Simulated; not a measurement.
**ZrOF2: further runs on a relaxed guess**

Aim: for this structure of ZrOF2, get the carriers' masses and see how the gap depends on the level of theory.

Computed with an electronic-structure code (DFT PBE, scalar-relativistic, plane waves, PAW, unless a step names another level, unless a step's input says otherwise).

## (1) The system as given

It takes space group Pmc2_1 (No. 26, orthorhombic). Conventional cell: a = 3.911 Å, b = 4.231 Å, c = 8.449 Å, α = 90.00°, β = 90.00°, γ = 90.00°. Zr (site symmetry m) has 2 O at 1.98 Å and 4 F at 2.07 to 2.16 Å in its first shell of neighbours. Around O (site symmetry m) lie 2 Zr at 1.98 Å. F (site symmetry m) is surrounded by 2 Zr at 2.07 to 2.16 Å.

Coordinates:

```xyz
8
Lattice="3.9107 0.0000 0.0000 0.0000 4.2312 0.0000 0.0000 0.0000 8.4494" Properties=species:S:1:pos:R:3 pbc="T T T"
Zr    0.0000    1.9849    3.6593
Zr    0.0000    2.2462    7.8840
O     1.9553    1.7668    3.8851
O     1.9553    2.4643    8.1098
F     0.0000    0.1753    7.7658
F     0.0000    4.0558    3.5411
F     0.0000    2.2182    5.8110
F     0.0000    2.0129    1.5863
```

It is the end of an earlier relaxation with the same method, from a database cell with other species swapped in; it is a trial structure. At a tolerance of 0.02 Å it has space group Pmc2_1 (No. 26); it has 17.48 Å³/atom, an uncorrected energy of -3.52 eV/atom over the elements and, on its mesh, gap 3.84 eV.

## (2) Seeking the band edges over the whole zone

input.yaml reads:

```yaml
crystal:
  lattice:
    - [3.9106704806, 0.0, 0.0]
    - [0.0, 4.2311759952, 0.0]
    - [0.0, 0.0, 8.4493717304]
  atoms:
    - { symbol: Zr, position: [0.0, 0.4691213702, 0.4330892414] }
    - { symbol: Zr, position: [0.0, 0.5308786298, 0.9330892414] }
    - { symbol: O, position: [0.5, 0.4175778377, 0.4598132226] }
    - { symbol: O, position: [0.5, 0.5824221623, 0.9598132226] }
    - { symbol: F, position: [0.0, 0.0414391956, 0.9190988102] }
    - { symbol: F, position: [0.0, 0.9585608044, 0.4190988102] }
    - { symbol: F, position: [0.0, 0.5242620014, 0.6877426425] }
    - { symbol: F, position: [0.0, 0.4757379986, 0.1877426425] }
basis:
  ecutwfc: 420
kpoints:
  mp_grid: { grid: [6, 6, 4] }
  band_path: { path: [VBM, CBM], npoints: 2 }
hamiltonian:
  xc: pbe
scf:
  occupations: { method: gaussian, width: 0.02 }
output:
  forces: false
  stress: false
  eigenvalues: true
checkpoint:
  read: start.run
  write: ck
  compress: false
  write_wavefunctions: false
  write_every: 100000
```

The run is started by

```
$ dft run input.yaml --threads 1 --pin off --max-ram 2560MiB --backend cpu --events-out ev --progress --plain --runs-dir out
```

Output, shortened:

```text
[...]
SCF converged after 2 iterations
Free energy (F): -12748.160622 eV
[...]
E sigma→0 (E₀):  -12748.160622 eV
Fermi energy:    4.691495 eV
[...]
--- Band table (eV; the first three rows and the last of 48) ---
[...]
```

Run time: 39 s. Hardware: 1 thread of AMD EPYC 9R45 (Zen 5), shared host; peak memory 0.48 GiB.

start.run is the saved state of the run that this one goes on from.

## (3) Levels beside the edges

Changes to input.yaml since step 2:

```diff
@@ -18,3 +18,2 @@
   mp_grid: { grid: [6, 6, 4] }
-  band_path: { path: [VBM, CBM], npoints: 2 }
 hamiltonian:
@@ -27,2 +26,35 @@
   eigenvalues: true
+  eigenstates:
+    kpoints:
+      - [0.125, 0.0, 0.0]
+      - [0.137448051, 0.0, 0.0]
+      - [0.112551949, 0.0, 0.0]
+      - [0.125, 0.013468251, 0.0]
+      - [0.125, -0.013468251, 0.0]
+      - [0.125, 0.0, 0.026895186]
+      - [0.125, 0.0, -0.026895186]
+      - [0.133802101, 0.009523492, 0.0]
+      - [0.116197899, -0.009523492, 0.0]
+      - [0.133802101, 0.0, 0.019017768]
+      - [0.116197899, 0.0, -0.019017768]
+      - [0.125, 0.009523492, 0.019017768]
+      - [0.125, -0.009523492, -0.019017768]
+      - [0.132186885, 0.007775899, 0.015527943]
+      - [0.117813115, -0.007775899, -0.015527943]
+      - [0.291667, 0.0, 0.0]
+      - [0.304115051, 0.0, 0.0]
+      - [0.279218949, 0.0, 0.0]
+      - [0.291667, 0.013468251, 0.0]
+      - [0.291667, -0.013468251, 0.0]
+      - [0.291667, 0.0, 0.026895186]
+      - [0.291667, 0.0, -0.026895186]
+      - [0.300469101, 0.009523492, 0.0]
+      - [0.282864899, -0.009523492, 0.0]
+      - [0.300469101, 0.0, 0.019017768]
+      - [0.282864899, 0.0, -0.019017768]
+      - [0.291667, 0.009523492, 0.019017768]
+      - [0.291667, -0.009523492, -0.019017768]
+      - [0.298853885, 0.007775899, 0.015527943]
+      - [0.284480115, -0.007775899, -0.015527943]
+    e_range: [-5.293625, 5.293625]
 checkpoint:
```

The run is started by

```
$ dft run input.yaml --threads 1 --pin off --max-ram 2560MiB --backend cpu --events-out ev --progress --plain --runs-dir out
```

Output, shortened:

```text
[...]
NSCF: frozen V_eff on 30 k-points
SCF converged after 2 iterations
Free energy (F): -12748.160622 eV
[...]
E sigma→0 (E₀):  -12748.160622 eV
Fermi energy:    4.691495 eV
[...]
--- Band table (eV; the first three rows and the last of 48) ---
[...]
```

Wall time 11 s (1 thread of AMD EPYC 9R45 (Zen 5), shared host); peak memory 0.47 GiB.

The search puts the valence top at k = (0.125, 0.000, 0.000) and the conduction bottom at (0.292, 0.000, 0.000), 3.79 eV apart.

Effective masses from the curvature, by central differences over 0.02 1/Å, in electron masses along Cartesian directions (n/a: flat, of the wrong sign, or not an extremum):

```
 carrier  band     x     y     z  [110]  [101]  [011]  [111]
    hole    32  0.36  9.02  6.30   0.70   0.68   8.03   0.98
electron    33  9.09  1.14  0.92   2.02   1.67   1.02   1.45
```

[end of part 1 of 4]
